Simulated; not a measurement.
# BCl₂FH₇NSi₂ (built from SMILES F.[SiH3]N([SiH3])B(Cl)Cl): search for a transition state, part 3 of 3

Gaussian basis; PBE0-D4.

### Step 8. Relaxing after a step of 0.30 Å the other way along the mode

downb/in.yaml reads:

```yaml
crystal:
  periodic: [false, false, false]
  atoms:
    - {symbol: B, position_ang: [0.528214, 0.132566, -1.221275]}
    - {symbol: Cl, position_ang: [2.210043, -0.638955, -1.418993]}
    - {symbol: Cl, position_ang: [-0.384664, 0.437104, -2.717528]}
    - {symbol: N, position_ang: [-0.193371, 0.024881, 0.022964]}
    - {symbol: Si, position_ang: [-1.836286, -0.590989, -0.078749]}
    - {symbol: Si, position_ang: [0.573583, -0.012534, 1.602851]}
    - {symbol: H, position_ang: [2.041132, 1.259504, -1.130197]}
    - {symbol: F, position_ang: [1.577555, 1.781213, -1.020934]}
    - {symbol: H, position_ang: [-2.174681, -1.002222, 1.308644]}
    - {symbol: H, position_ang: [-1.893086, -1.781122, -0.964312]}
    - {symbol: H, position_ang: [-2.789318, 0.438134, -0.544670]}
    - {symbol: H, position_ang: [1.882172, 0.677072, 1.527046]}
    - {symbol: H, position_ang: [-0.301322, 0.689905, 2.580808]}
    - {symbol: H, position_ang: [0.760029, -1.414558, 2.054545]}
basis:
  gaussian: {orbitals: def2-TZVP}
hamiltonian: {xc: pbe0, dispersion: d4}
relax: {f_tol: 0.005, max_steps: 200}
```

Launch:

```
$ dft run in.yaml --threads 4 --pin off --events-out ev --progress --plain --max-ram 46080MiB --backend cuda --devices 0, --max-vram 37GiB
```

The program printed:

```text
Functional definition: PBE0
  name "PBE0"
  cite "Adamo & Barone, J. Chem. Phys. 110, 6158 (1999) doi:10.1063/1.478522"
  cite "Perdew, Burke & Ernzerhof, Phys. Rev. Lett. 77, 3865 (1996) doi:10.1103/PhysRevLett.77.3865"
  parent pbe
  parameter a = 0.25
  parameter kappa = 0.804
  parameter beta = 0.06672455060314922
  exchange = (1 - a)*pbe_x(kappa = kappa, mu = beta*pi^2/3) + a*exact_x
  correlation = pbe_c(beta = beta)
1860 factors; their error is unknown
mean field evaluation 1: about -45774.1295 eV, gradient 6.7e1 eV
mean field evaluation 2: about -45760.5958 eV, gradient 9.9e1 eV
mean field evaluation 4: about -45781.6941 eV, gradient 6.1e0 eV
mean field evaluation 8: about -45781.7452 eV, gradient 6.0e-2 eV
mean field evaluation 16: about -45781.8995 eV, gradient 5.9e-5 eV
mean field -45781.89952544 eV, -1682.4537754738 hartree, gradient 5.9e-5 eV, S^2 0.000000; 0 other end points of the search recorded, 0 dependent functions left out
the calculation of the forces begins
reference -45781.89956428 eV, -1682.4537769013 hartree; 45, 45 occupied and 238, 238 virtual orbitals, 1860 factors
relax step   1: F+E_penalty+E_count = -45782.32543195 eV  Δ(F+E_penalty+E_count) = +0.000e0 eV  max|allowed force component| = 2.358e1 eV/Å  Δτ_max = 0.0000 Å  (28 SCF iters, accepted)
these checks for a lower state are left out or cut short: starts, cluster_reference, orbital_swaps, neighbouring_geometries, increment
1860 factors; their error is unknown
mean field -45784.83551547 eV, -1682.5616711174 hartree, gradient 7.8e-6 eV, S^2 0.000000; 0 other end points of the search recorded, 0 dependent functions left out
the calculation of the forces begins
reference -45784.83555449 eV, -1682.5616725514 hartree; 45, 45 occupied and 238, 238 virtual orbitals, 1860 factors
relax step   2: F+E_penalty+E_count = -45785.26111126 eV  Δ(F+E_penalty+E_count) = -2.936e0 eV  max|allowed force component| = 9.102e-1 eV/Å  Δτ_max = 0.1995 Å  (37 SCF iters, accepted)
these checks for a lower state are left out or cut short: starts, cluster_reference, orbital_swaps, neighbouring_geometries, increment
1860 factors; their error is unknown
mean field evaluation 32: about -45784.9265 eV, gradient 1.6e-5 eV
mean field -45784.92648240 eV, -1682.5650140905 hartree, gradient 1.6e-5 eV, S^2 0.000000; 0 other end points of the search recorded, 0 dependent functions left out
the calculation of the forces begins
reference -45784.92652155 eV, -1682.5650155289 hartree; 45, 45 occupied and 238, 238 virtual orbitals, 1860 factors
relax step   3: F+E_penalty+E_count = -45785.34980839 eV  Δ(F+E_penalty+E_count) = -8.870e-2 eV  max|allowed force component| = 1.695e0 eV/Å  Δτ_max = 0.1946 Å  (29 SCF iters, accepted)
[... from here on, the SCF cycles and remarks between the steps are left out ...]
relax step   4: F+E_penalty+E_count = -45785.52716060 eV  Δ(F+E_penalty+E_count) = -1.774e-1 eV  max|allowed force component| = 1.382e0 eV/Å  Δτ_max = 0.1938 Å  (32 SCF iters, accepted)
relax step   5: F+E_penalty+E_count = -45785.66415458 eV  Δ(F+E_penalty+E_count) = -1.370e-1 eV  max|allowed force component| = 5.586e-1 eV/Å  Δτ_max = 0.1947 Å  (30 SCF iters, accepted)
relax step   6: F+E_penalty+E_count = -45785.72317444 eV  Δ(F+E_penalty+E_count) = -5.902e-2 eV  max|allowed force component| = 5.237e-1 eV/Å  Δτ_max = 0.1950 Å  (31 SCF iters, accepted)
relax step   7: F+E_penalty+E_count = -45785.74771952 eV  Δ(F+E_penalty+E_count) = -2.455e-2 eV  max|allowed force component| = 7.256e-1 eV/Å  Δτ_max = 0.1956 Å  (30 SCF iters, accepted)
relax step   8: F+E_penalty+E_count = -45785.77382538 eV  Δ(F+E_penalty+E_count) = -2.611e-2 eV  max|allowed force component| = 1.098e-1 eV/Å  Δτ_max = 0.2000 Å  (29 SCF iters, accepted)
relax step   9: F+E_penalty+E_count = -45785.77846272 eV  Δ(F+E_penalty+E_count) = -4.637e-3 eV  max|allowed force component| = 5.010e-1 eV/Å  Δτ_max = 0.0899 Å  (30 SCF iters, accepted)
relax step  10: F+E_penalty+E_count = -45785.77210492 eV  Δ(F+E_penalty+E_count) = +6.358e-3 eV  max|allowed force component| = 7.514e-1 eV/Å  Δτ_max = 0.1059 Å  (31 SCF iters, rejected (line search))
relax step  11: F+E_penalty+E_count = -45785.78121142 eV  Δ(F+E_penalty+E_count) = -2.749e-3 eV  max|allowed force component| = 2.516e-1 eV/Å  Δτ_max = 0.0507 Å  (32 SCF iters, accepted)
relax step  12: F+E_penalty+E_count = -45785.78388980 eV  Δ(F+E_penalty+E_count) = -2.678e-3 eV  max|allowed force component| = 2.418e-2 eV/Å  Δτ_max = 0.0464 Å  (32 SCF iters, accepted)
relax step  13: F+E_penalty+E_count = -45785.78489452 eV  Δ(F+E_penalty+E_count) = -1.005e-3 eV  max|allowed force component| = 3.527e-2 eV/Å  Δτ_max = 0.0486 Å  (31 SCF iters, accepted)
relax step  14: F+E_penalty+E_count = -45785.78548225 eV  Δ(F+E_penalty+E_count) = -5.877e-4 eV  max|allowed force component| = 4.499e-2 eV/Å  Δτ_max = 0.0541 Å  (31 SCF iters, accepted)
relax step  15: F+E_penalty+E_count = -45785.78524744 eV  Δ(F+E_penalty+E_count) = +2.348e-4 eV  max|allowed force component| = 9.862e-2 eV/Å  Δτ_max = 0.0468 Å  (32 SCF iters, rejected (line search))
relax step  16: F+E_penalty+E_count = -45785.78585645 eV  Δ(F+E_penalty+E_count) = -3.742e-4 eV  max|allowed force component| = 2.037e-2 eV/Å  Δτ_max = 0.0228 Å  (32 SCF iters, accepted)
relax step  17: F+E_penalty+E_count = -45785.78608425 eV  Δ(F+E_penalty+E_count) = -2.278e-4 eV  max|allowed force component| = 3.226e-2 eV/Å  Δτ_max = 0.0359 Å  (32 SCF iters, accepted)
relax step  18: F+E_penalty+E_count = -45785.78620361 eV  Δ(F+E_penalty+E_count) = -1.194e-4 eV  max|allowed force component| = 5.707e-2 eV/Å  Δτ_max = 0.0357 Å  (31 SCF iters, accepted)
relax step  19: F+E_penalty+E_count = -45785.78643048 eV  Δ(F+E_penalty+E_count) = -2.269e-4 eV  max|allowed force component| = 5.030e-2 eV/Å  Δτ_max = 0.0204 Å  (31 SCF iters, accepted)
relax step  20: F+E_penalty+E_count = -45785.78619139 eV  Δ(F+E_penalty+E_count) = +2.391e-4 eV  max|allowed force component| = 1.491e-1 eV/Å  Δτ_max = 0.1790 Å  (29 SCF iters, rejected (line search))
relax step  21: F+E_penalty+E_count = -45785.78753902 eV  Δ(F+E_penalty+E_count) = -1.109e-3 eV  max|allowed force component| = 4.170e-2 eV/Å  Δτ_max = 0.0872 Å  (31 SCF iters, accepted)
relax step  22: F+E_penalty+E_count = -45785.78855022 eV  Δ(F+E_penalty+E_count) = -1.011e-3 eV  max|allowed force component| = 1.137e-1 eV/Å  Δτ_max = 0.0977 Å  (30 SCF iters, accepted)
relax step  23: F+E_penalty+E_count = -45785.78958455 eV  Δ(F+E_penalty+E_count) = -1.034e-3 eV  max|allowed force component| = 1.200e-1 eV/Å  Δτ_max = 0.0491 Å  (30 SCF iters, accepted)
relax step  24: F+E_penalty+E_count = -45785.78650552 eV  Δ(F+E_penalty+E_count) = +3.079e-3 eV  max|allowed force component| = 2.953e-1 eV/Å  Δτ_max = 0.1765 Å  (29 SCF iters, rejected (line search))
relax step  25: F+E_penalty+E_count = -45785.79188642 eV  Δ(F+E_penalty+E_count) = -2.302e-3 eV  max|allowed force component| = 1.165e-1 eV/Å  Δτ_max = 0.0883 Å  (30 SCF iters, accepted)
relax step  26: F+E_penalty+E_count = -45785.79285050 eV  Δ(F+E_penalty+E_count) = -9.641e-4 eV  max|allowed force component| = 1.604e-1 eV/Å  Δτ_max = 0.0997 Å  (30 SCF iters, accepted)
relax step  27: F+E_penalty+E_count = -45785.79768844 eV  Δ(F+E_penalty+E_count) = -4.838e-3 eV  max|allowed force component| = 3.519e-2 eV/Å  Δτ_max = 0.0737 Å  (30 SCF iters, accepted)
relax step  28: F+E_penalty+E_count = -45785.79850947 eV  Δ(F+E_penalty+E_count) = -8.210e-4 eV  max|allowed force component| = 8.983e-2 eV/Å  Δτ_max = 0.0509 Å  (31 SCF iters, accepted)
relax step  29: F+E_penalty+E_count = -45785.79866887 eV  Δ(F+E_penalty+E_count) = -1.594e-4 eV  max|allowed force component| = 9.651e-2 eV/Å  Δτ_max = 0.0805 Å  (30 SCF iters, accepted)
relax step  30: F+E_penalty+E_count = -45785.79937740 eV  Δ(F+E_penalty+E_count) = -7.085e-4 eV  max|allowed force component| = 6.818e-2 eV/Å  Δτ_max = 0.0212 Å  (32 SCF iters, accepted)
relax step  31: F+E_penalty+E_count = -45785.79982632 eV  Δ(F+E_penalty+E_count) = -4.489e-4 eV  max|allowed force component| = 9.953e-3 eV/Å  Δτ_max = 0.0323 Å  (31 SCF iters, accepted)
relax step  32: F+E_penalty+E_count = -45785.80001258 eV  Δ(F+E_penalty+E_count) = -1.863e-4 eV  max|allowed force component| = 6.235e-2 eV/Å  Δτ_max = 0.0783 Å  (30 SCF iters, accepted)
relax step  33: F+E_penalty+E_count = -45785.80012285 eV  Δ(F+E_penalty+E_count) = -1.103e-4 eV  max|allowed force component| = 4.556e-2 eV/Å  Δτ_max = 0.0219 Å  (32 SCF iters, accepted)
relax step  34: F+E_penalty+E_count = -45785.80034186 eV  Δ(F+E_penalty+E_count) = -2.190e-4 eV  max|allowed force component| = 2.716e-2 eV/Å  Δτ_max = 0.0171 Å  (31 SCF iters, accepted)
relax step  35: F+E_penalty+E_count = -45785.80038326 eV  Δ(F+E_penalty+E_count) = -4.140e-5 eV  max|allowed force component| = 1.956e-2 eV/Å  Δτ_max = 0.0078 Å  (32 SCF iters, accepted)
relax step  36: F+E_penalty+E_count = -45785.80041066 eV  Δ(F+E_penalty+E_count) = -2.740e-5 eV  max|allowed force component| = 1.364e-2 eV/Å  Δτ_max = 0.0097 Å  (33 SCF iters, accepted)
relax step  37: F+E_penalty+E_count = -45785.80043308 eV  Δ(F+E_penalty+E_count) = -2.243e-5 eV  max|allowed force component| = 6.473e-3 eV/Å  Δτ_max = 0.0174 Å  (32 SCF iters, accepted)
these checks for a lower state are left out or cut short: starts, cluster_reference, orbital_swaps, neighbouring_geometries, increment
1860 factors; their error is unknown
mean field -45785.39604895 eV, -1682.5822703428 hartree, gradient 2.1e-5 eV, S^2 0.000000; 0 other end points of the search recorded, 0 dependent functions left out
the calculation of the forces begins
reference -45785.39608790 eV, -1682.5822717744 hartree; 45, 45 occupied and 238, 238 virtual orbitals, 1860 factors
relax step  38: F+E_penalty+E_count = -45785.80043622 eV  Δ(F+E_penalty+E_count) = -3.139e-6 eV  max|allowed force component| = 4.242e-3 eV/Å  Δτ_max = 0.0016 Å  (23 SCF iters, accepted)
1860 factors; their error is unknown
mean field evaluation 288: about -45785.3960 eV, gradient 4.2e-2 eV
mean field -45785.39604895 eV, -1682.5822703428 hartree, gradient 2.1e-5 eV, S^2 0.000000; 1 other end points of the search recorded, 0 dependent functions left out
the calculation of the forces begins
reference -45785.39608790 eV, -1682.5822717744 hartree; 45, 45 occupied and 238, 238 virtual orbitals, 1860 factors
Total energy: -45785.80047518 eV, -1682.5971327326 hartree
Atom 0 at     0.480511    -0.485466    -1.211188 Å, force     0.001839     0.001025    -0.001437 eV/Å
Atom 1 at     2.265882    -0.455334    -1.236765 Å, force    -0.000970    -0.000596     0.000068 eV/Å
Atom 2 at    -0.324236    -0.636468    -2.765838 Å, force    -0.000336    -0.000047    -0.000825 eV/Å
Atom 3 at    -0.219204    -0.394196    -0.008073 Å, force    -0.004242    -0.000715    -0.000834 eV/Å
Atom 4 at    -1.989172    -0.369949    -0.062047 Å, force     0.003193     0.001229     0.000622 eV/Å
Atom 5 at     0.669783    -0.285981     1.518210 Å, force     0.000462     0.000264     0.001071 eV/Å
Atom 6 at     2.119947     1.835676    -1.011475 Å, force    -0.001413     0.002911     0.000479 eV/Å
Atom 7 at     1.724068     2.665115    -0.889607 Å, force     0.001321    -0.002598    -0.000511 eV/Å
Atom 8 at    -2.455327    -0.221535     1.336006 Å, force     0.000017     0.000256    -0.000419 eV/Å
Atom 9 at    -2.495996    -1.643636    -0.624351 Å, force    -0.000032    -0.000553    -0.000060 eV/Å
Atom 10 at    -2.457917     0.774933    -0.875068 Å, force    -0.000073    -0.001043     0.000418 eV/Å
Atom 11 at     1.515080     0.929050     1.536113 Å, force     0.001104     0.000929     0.000154 eV/Å
Atom 12 at    -0.340634    -0.216541     2.598286 Å, force    -0.001500     0.000223     0.001172 eV/Å
Atom 13 at     1.507216    -1.495671     1.695997 Å, force     0.000631    -0.001284     0.000102 eV/Å
Dipole moment:    -0.135418    -0.400657     0.248270 e Å
```

Wall time 84 s (1 × a share of an NVIDIA H100 with 4 threads of AMD EPYC 7R13, shared host); peak host memory 1 GiB.

The steps of the relaxation: (not every step is listed)

```csv
step,energy from step 1 (eV),largest force component (eV/Å)
1,0.0000,23.5799
2,-2.9357,0.9102
3,-3.0244,1.6952
4,-3.2017,1.3823
5,-3.3387,0.5586
6,-3.3977,0.5237
7,-3.4223,0.7256
8,-3.4484,0.1098
9,-3.4530,0.5010
11,-3.4558,0.2516
13,-3.4595,0.0353
15,-3.4598,0.0986
17,-3.4607,0.0323
19,-3.4610,0.0503
21,-3.4621,0.0417
23,-3.4642,0.1200
25,-3.4665,0.1165
27,-3.4723,0.0352
29,-3.4732,0.0965
31,-3.4744,0.0100
33,-3.4747,0.0456
34,-3.4749,0.0272
35,-3.4750,0.0196
36,-3.4750,0.0136
37,-3.4750,0.0065
38,-3.4750,0.0042
```

Close pairs (by a distance rule), those that changed most:

```csv
bond,before (Å),after (Å),change (Å)
H7–F8,0.706,0.927,+0.221
B1–Cl2,1.861,1.786,-0.075
B1–N4,1.442,1.395,-0.048
B1–Cl3,1.779,1.757,-0.022
N4–Si5,1.758,1.771,+0.013
N4–Si6,1.757,1.770,+0.013
Si6–H13,1.488,1.481,-0.008
Si5–H9,1.486,1.481,-0.005
```

### Step 9. The three structures

```csv
pair,start side (Å),saddle (Å),end side (Å)
B1–F8,3.402,1.587,1.335
Cl2–H7,2.307,1.604,1.282
B1–Cl2,1.786,2.090,3.621
H7–F8,0.927,1.105,2.281
```

### Step 10. Summary of results

The summary covers parts 1 to 3.

| quantity | value |
| --- | --- |
| imaginary mode | 698i cm⁻¹ |
| barrier from the start side | 89.7 kJ/mol |
| barrier from the end side | 140.2 kJ/mol |
| energy of the step | -50.5 kJ/mol |
| pairs that change | B1–F8 formed, Cl2–H7 formed, B1–Cl2 broken, H7–F8 broken |
| zero-point energy at the saddle | 1.987 eV |

**Reading.** The point has a single imaginary mode (698i cm⁻¹), as a transition state must. The two relaxations end on the structures that were planned. At PBE0-D4/def2-TZVP the electronic barrier is 89.7 kJ/mol, about 36 kT at 298 K, and the step runs 50.5 kJ/mol downhill. A step off the saddle overshot and began above it in energy, so the link to its end is likely but not proven. Lower complexes than these ends may exist.
